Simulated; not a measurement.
# Fac-Mo(C2H4)3(CO)3 (C₉H₁₂MoO₃): a spread of methods and bases

Aim: run fac-Mo(C2H4)3(CO)3 (C₉H₁₂MoO₃) under a spread of inputs, and see what each costs and gives.

Program: an electronic-structure code, Gaussian basis. Level of theory: the settings change from run to run. These are calculated values, not measurements.

1 further run of the same task is left out (it didn't finish).

## Step 1: The molecule

The structure was relaxed beforehand with PBE-D4/def2-SVP. Mo takes a core potential in def2 sets; no spin-orbit term is included.

25 atoms, charge 0, spin multiplicity 1.

Atoms are counted from 1 here; the program's logs count them from 0.

Bond lengths: Mo1–C2 2.416 Å, Mo1–C3 2.469 Å, Mo1–C8 1.986 Å, Mo1–C10 2.415 Å, Mo1–C11 2.468 Å, Mo1–C16 1.986 Å, Mo1–C18 2.415 Å, Mo1–C19 2.468 Å, Mo1–C24 1.986 Å, C2–C3 1.390 Å, C2–H4 1.101 Å, C2–H5 1.100 Å, C3–H6 1.101 Å, C3–H7 1.101 Å, C8–O9 1.167 Å, C10–C11 1.390 Å, C10–H12 1.101 Å, C10–H13 1.100 Å and more. Angles: C2–Mo1–C3 33.0°, C2–Mo1–C8 164.1°, C2–Mo1–C10 80.6°, C2–Mo1–C11 80.5°, C2–Mo1–C16 107.1°, C2–Mo1–C18 80.6°, C2–Mo1–C19 113.0°, C2–Mo1–C24 86.9°, C3–Mo1–C8 159.8°, C3–Mo1–C10 113.0°, C3–Mo1–C11 111.0°, C3–Mo1–C16 74.1°, C3–Mo1–C18 80.5°, C3–Mo1–C19 111.0°, C3–Mo1–C24 83.7°, C8–Mo1–C10 86.9°, C8–Mo1–C11 83.7°, C8–Mo1–C16 87.4° and more.

## Step 2: B3LYP5/def2-SVP

Options: relativity set to none.

The input, in.yaml:

```yaml
crystal:
  periodic: [false, false, false]
  atoms:
    - {symbol: Mo, position_ang: [-0.291806, -0.302138, -0.297201]}
    - {symbol: C, position_ang: [0.268164, -0.415229, 2.049829]}
    - {symbol: C, position_ang: [-1.119421, -0.491409, 2.020788]}
    - {symbol: H, position_ang: [0.867376, -1.330245, 2.174443]}
    - {symbol: H, position_ang: [0.770316, 0.530880, 2.302057]}
    - {symbol: H, position_ang: [-1.743906, 0.390774, 2.228408]}
    - {symbol: H, position_ang: [-1.634494, -1.461130, 2.100361]}
    - {symbol: C, position_ang: [-0.252471, -0.429938, -2.278835]}
    - {symbol: O, position_ang: [-0.255532, -0.544475, -3.439991]}
    - {symbol: C, position_ang: [2.044902, 0.295959, -0.421000]}
    - {symbol: C, position_ang: [2.039871, -1.093104, -0.471698]}
    - {symbol: H, position_ang: [2.159341, 0.880524, -1.346791]}
    - {symbol: H, position_ang: [2.287863, 0.819756, 0.515754]}
    - {symbol: H, position_ang: [2.257723, -1.697600, 0.421858]}
    - {symbol: H, position_ang: [2.128551, -1.624407, -1.431820]}
    - {symbol: C, position_ang: [-2.273793, -0.298022, -0.425808]}
    - {symbol: O, position_ang: [-3.434684, -0.321905, -0.540553]}
    - {symbol: C, position_ang: [-0.454017, 2.042055, 0.261490]}
    - {symbol: C, position_ang: [-0.506791, 2.012638, -1.127160]}
    - {symbol: H, position_ang: [-1.380724, 2.150341, 0.845712]}
    - {symbol: H, position_ang: [0.479338, 2.309601, 0.779295]}
    - {symbol: H, position_ang: [0.381988, 2.235398, -1.736891]}
    - {symbol: H, position_ang: [-1.469117, 2.075903, -1.658095]}
    - {symbol: C, position_ang: [-0.386837, -2.285658, -0.259790]}
    - {symbol: O, position_ang: [-0.481839, -3.448568, -0.264383]}
basis:
  gaussian: {orbitals: def2-SVP}
hamiltonian: {xc: {name: B3LYP5}, pseudopotentials: {relativity: none}}
output: {forces: true}
```

Run with:

```
> dft run in.yaml --threads 4 --pin off --events-out ev --progress --plain --max-ram 9574MiB
```

Log, shortened:

```text
Functional definition: B3LYP5
  name "B3LYP5"
  cite "Stephens, Devlin, Chabalowski & Frisch, J. Phys. Chem. 98, 11623 (1994) doi:10.1021/j100096a001"
  cite "Becke, Phys. Rev. A 38, 3098 (1988) doi:10.1103/PhysRevA.38.3098"
  cite "Lee, Yang & Parr, Phys. Rev. B 37, 785 (1988) doi:10.1103/PhysRevB.37.785"
  cite "Vosko, Wilk & Nusair, Can. J. Phys. 58, 1200 (1980) doi:10.1139/p80-159"
[...]
2643 factors; integrals over basis functions are off by at most 1.6e-3 eV
[...]
mean field -17504.36386574 eV, -643.2735071818 hartree, gradient 2.4e-5 eV, S^2 0.000000; 0 other end points of the search recorded, 0 dependent functions left out
[...]
reference -17504.36425841 eV, -643.2735216122 hartree; 52, 52 occupied and 207, 207 virtual orbitals, 2643 factors
Total energy: -17504.36425841 eV, -643.2735216122 hartree
Atom 0 at    -0.291806    -0.302138    -0.297201 Å, force    -0.007420    -0.005880    -0.004456 eV/Å
Atom 1 at     0.268164    -0.415229     2.049829 Å, force    -0.239657    -0.032381     0.244795 eV/Å
Atom 2 at    -1.119421    -0.491409     2.020788 Å, force     0.213479    -0.004799     0.276774 eV/Å
Atom 3 at     0.867376    -1.330245     2.174443 Å, force    -0.157747     0.236634    -0.008253 eV/Å
Atom 4 at     0.770316     0.530880     2.302057 Å, force    -0.133038    -0.246413    -0.049694 eV/Å
Atom 5 at    -1.743906     0.390774     2.228408 Å, force     0.173137    -0.240809    -0.044182 eV/Å
[...]
Atom 9 at     2.044902     0.295959    -0.421000 Å, force     0.249197    -0.235785    -0.027489 eV/Å
Atom 10 at     2.039871    -1.093104    -0.471698 Å, force     0.272695     0.219156    -0.008679 eV/Å
Atom 11 at     2.159341     0.880524    -1.346791 Å, force    -0.005333    -0.154040     0.239537 eV/Å
Atom 12 at     2.287863     0.819756     0.515754 Å, force    -0.046964    -0.138914    -0.243522 eV/Å
Atom 13 at     2.257723    -1.697600     0.421858 Å, force    -0.046063     0.167750    -0.245011 eV/Å
Atom 14 at     2.128551    -1.624407    -1.431820 Å, force    -0.012425     0.137829     0.246987 eV/Å
Atom 15 at    -2.273793    -0.298022    -0.425808 Å, force    -1.596993    -0.004605    -0.165302 eV/Å
Atom 16 at    -3.434684    -0.321905    -0.540553 Å, force     1.252687     0.024861     0.127901 eV/Å
Atom 17 at    -0.454017     2.042055     0.261490 Å, force    -0.031957     0.243833    -0.240261 eV/Å
Atom 18 at    -0.506791     2.012638    -1.127160 Å, force    -0.012541     0.275778     0.214159 eV/Å
Atom 19 at    -1.380724     2.150341     0.845712 Å, force     0.239039    -0.003065    -0.153927 eV/Å
Atom 20 at     0.479338     2.309601     0.779295 Å, force    -0.243302    -0.053104    -0.137242 eV/Å
Atom 21 at     0.381988     2.235398    -1.736891 Å, force    -0.243467    -0.047797     0.169096 eV/Å
Atom 22 at    -1.469117     2.075903    -1.658095 Å, force     0.247324    -0.005329     0.136994 eV/Å
Atom 23 at    -0.386837    -2.285658    -0.259790 Å, force    -0.138502    -1.599792     0.022231 eV/Å
Atom 24 at    -0.481839    -3.448568    -0.264383 Å, force     0.106741     1.255000     0.004212 eV/Å
Dipole moment:     0.434582     0.449652     0.442451 e Å
```

It took 61 s on 4 threads of Intel Xeon at 2.50GHz, shared host; peak memory 1.2 GiB.

Largest force 1.606 eV/Å, dipole 3.68 D.

## Step 3: wB97M-V/def2-mTZVP

Edit in.yaml of step 2 so:

```diff
@@ -29,4 +29,5 @@
 basis:
-  gaussian: {orbitals: def2-SVP}
-hamiltonian: {xc: {name: B3LYP5}, pseudopotentials: {relativity: none}}
+  gaussian: {orbitals: def2-mTZVP}
+hamiltonian: {xc: {name: wB97M-V}}
+scf: {omitted_lower_state_checks: [starts]}
 output: {forces: true}
```

The command is unchanged.

Log, shortened:

```text
Functional definition: wB97M-V
  name "wB97M-V"
  cite "Mardirossian & Head-Gordon, J. Chem. Phys. 144, 214110 (2016) doi:10.1063/1.4952647"
  cite "Becke, J. Chem. Phys. 107, 8554 (1997) doi:10.1063/1.475007"
  cite "Vydrov & Van Voorhis, J. Chem. Phys. 133, 244103 (2010) doi:10.1063/1.3521275"
  # Of w^i u^j: cxij and so on, Table III.
[...]
  gx(w, u) = 1 - cx + cx01*u + cx10*w
  gss(w, u) = css00 + css04*u^4 + css10*w + css20*w^2 + css43*w^4*u^3
  gos(w, u) = cos00 + cos10*w + (cos20 + cos21*u)*w^2 + (cos60 + cos61*u)*w^6
[...]
      + integral(e_c_pw_mod_opposite_spin*gos(b97_w_opposite, b97_u_opposite)) + vv10(b, c)
[...]
3029 factors; integrals over basis functions are off by at most 1.3e-3 eV
799 factors; integrals over basis functions are off by at most 1.3e-5 eV
[...]
Atom 16 at    -3.434684    -0.321905    -0.540553 Å, force     1.832732     0.045986     0.204386 eV/Å
Atom 17 at    -0.454017     2.042055     0.261490 Å, force    -0.032527     0.157192    -0.392025 eV/Å
Atom 18 at    -0.506791     2.012638    -1.127160 Å, force     0.002202     0.156261     0.399436 eV/Å
Atom 19 at    -1.380724     2.150341     0.845712 Å, force     0.521615    -0.044820    -0.356577 eV/Å
Atom 20 at     0.479338     2.309601     0.779295 Å, force    -0.525045    -0.150475    -0.317210 eV/Å
Atom 21 at     0.381988     2.235398    -1.736891 Å, force    -0.522340    -0.139966     0.385586 eV/Å
Atom 22 at    -1.469117     2.075903    -1.658095 Å, force     0.553009    -0.047700     0.330394 eV/Å
Atom 23 at    -0.386837    -2.285658    -0.259790 Å, force    -0.184911    -2.159522     0.050764 eV/Å
Atom 24 at    -0.481839    -3.448568    -0.264383 Å, force     0.173348     1.836591     0.015342 eV/Å
Dipole moment:     0.443635     0.459024     0.451697 e Å
Checks for a lower state left out: starts
```

It took 2.8 min on 4 threads of Intel Xeon at 2.50GHz, shared host; peak memory 2.4 GiB.

Largest force 2.169 eV/Å, dipole 3.76 D.

## Step 4: PBE/def2-mTZVPP

Set apart from the defaults: finite nuclei.

Edit in.yaml of step 3 so:

```diff
@@ -29,4 +29,4 @@
 basis:
-  gaussian: {orbitals: def2-mTZVP}
-hamiltonian: {xc: {name: wB97M-V}}
+  gaussian: {orbitals: def2-mTZVPP, nuclear_model: gaussian}
+hamiltonian: {xc: {name: PBE}}
 scf: {omitted_lower_state_checks: [starts]}
```

Same command.

Log, shortened:

```text
Functional definition: PBE
  name "PBE"
  cite "Perdew, Burke & Ernzerhof, Phys. Rev. Lett. 77, 3865 (1996) doi:10.1103/PhysRevLett.77.3865"
  parent pbe
[...]
3100 factors; their error is unknown
[...]
mean field -17514.54414400 eV, -643.6476255077 hartree, gradient 1.6e-5 eV, S^2 0.000000; 0 other end points of the search recorded, 0 dependent functions left out
[...]
reference -17514.54421193 eV, -643.6476280040 hartree; 52, 52 occupied and 284, 284 virtual orbitals, 3100 factors
Total energy: -17514.54421193 eV, -643.6476280040 hartree
Atom 0 at    -0.291806    -0.302138    -0.297201 Å, force     0.087967     0.093109     0.095407 eV/Å
Atom 1 at     0.268164    -0.415229     2.049829 Å, force     0.020525    -0.015316     0.167169 eV/Å
Atom 2 at    -1.119421    -0.491409     2.020788 Å, force    -0.045506    -0.014744     0.113785 eV/Å
[...]
Atom 16 at    -3.434684    -0.321905    -0.540553 Å, force     0.207060    -0.005214     0.022186 eV/Å
Atom 17 at    -0.454017     2.042055     0.261490 Å, force    -0.018007     0.166983     0.019495 eV/Å
Atom 18 at    -0.506791     2.012638    -1.127160 Å, force    -0.015362     0.113085    -0.044553 eV/Å
Atom 19 at    -1.380724     2.150341     0.845712 Å, force     0.262131    -0.007452    -0.177348 eV/Å
Atom 20 at     0.479338     2.309601     0.779295 Å, force    -0.261749    -0.058049    -0.157767 eV/Å
Atom 21 at     0.381988     2.235398    -1.736891 Å, force    -0.262943    -0.054342     0.196816 eV/Å
Atom 22 at    -1.469117     2.075903    -1.658095 Å, force     0.276926    -0.011116     0.165647 eV/Å
Atom 23 at    -0.386837    -2.285658    -0.259790 Å, force    -0.026170    -0.435351     0.020564 eV/Å
Atom 24 at    -0.481839    -3.448568    -0.264383 Å, force     0.019077     0.207316    -0.008667 eV/Å
Dipole moment:     0.433754     0.448774     0.441593 e Å
Checks for a lower state left out: starts
```

Run time: 47 s. Hardware: 4 threads of Intel Xeon at 2.50GHz, shared host.

Largest force 0.437 eV/Å, dipole 3.67 D.

## Step 5: B97/def2-TZVP

Options: charge +1, multiplicity 2, a point charge of 0.50 e beside it, the search for lower states set to off.

Edit in.yaml of step 4 so:

```diff
@@ -29,5 +29,6 @@
 basis:
-  gaussian: {orbitals: def2-mTZVPP, nuclear_model: gaussian}
-hamiltonian: {xc: {name: PBE}}
-scf: {omitted_lower_state_checks: [starts]}
-output: {forces: true}
+  gaussian: {orbitals: def2-TZVP, point_charges: [{charge: 0.50, position_ang: [6.230, 0.804, 0.148]}]}
+total_charge: 1
+magnetization: {spin_polarized: true, initial_magnetization: 1}
+hamiltonian: {xc: {name: B97}}
+scf: {lower_state_search: off}
```

The command is unchanged.

Log, shortened:

```text
Functional definition: B97
  name "B97"
  cite "Becke, J. Chem. Phys. 107, 8554 (1997) doi:10.1063/1.475007"
[...]
      + integral(e_c_pw_opposite_spin*poly(b97_u_opposite, cos0, cos1, cos2))
[...]
2972 factors; their error is unknown
[...]
mean field -17518.83181789 eV, -643.8051946168 hartree, gradient 7.0e-6 eV, S^2 0.754111; 0 other end points of the search recorded, 0 dependent functions left out
reference -17518.83185363 eV, -643.8051959302 hartree; 52, 51 occupied and 432, 433 virtual orbitals, 2972 factors
Total energy: -17518.83185363 eV, -643.8051959302 hartree
Checks for a lower state left out: stability, starts, cluster_reference, orbital_swaps, neighbouring_geometries, increment
```

It took 7 min on 4 threads of Intel Xeon at 2.50GHz, shared host; peak memory 2.3 GiB.

⟨S²⟩ 0.754.

## Step 6: The runs in one table

```
             level  charge  multiplicity               geometry  functions  energy (eV)     time
   B3LYP5/def2-SVP       0             1                relaxed        259   -17504.364     61 s
wB97M-V/def2-mTZVP       0             1                relaxed        312   -17523.043  2.8 min
   PBE/def2-mTZVPP       0             1                relaxed        336   -17514.544     47 s
     B97/def2-TZVP       1             2  relaxed, point charge        484   -17518.832    7 min
```

## Step 7: What came out

```
                                         quantity                  value
                                             runs                      4
                                         quickest  PBE/def2-mTZVPP, 47 s
                                          slowest   B97/def2-TZVP, 7 min
spread of total energies, same state and geometry                18.7 eV
                  dipole, same state and geometry         3.67 to 3.76 D
```

Run time spans a factor of 9, from PBE/def2-mTZVPP to B97/def2-TZVP. The jobs differ in tasks and options as well as level. Total energies at one charge and spin differ by 19 eV between levels, so only differences within one level mean anything. At the PBE-D4/def2-SVP geometry and in the same state, runs without warnings or point charges leave forces up to 2.17 eV/Å (wB97M-V/def2-mTZVP). At that geometry and state the dipole changes by 2 % between the lowest and highest value.
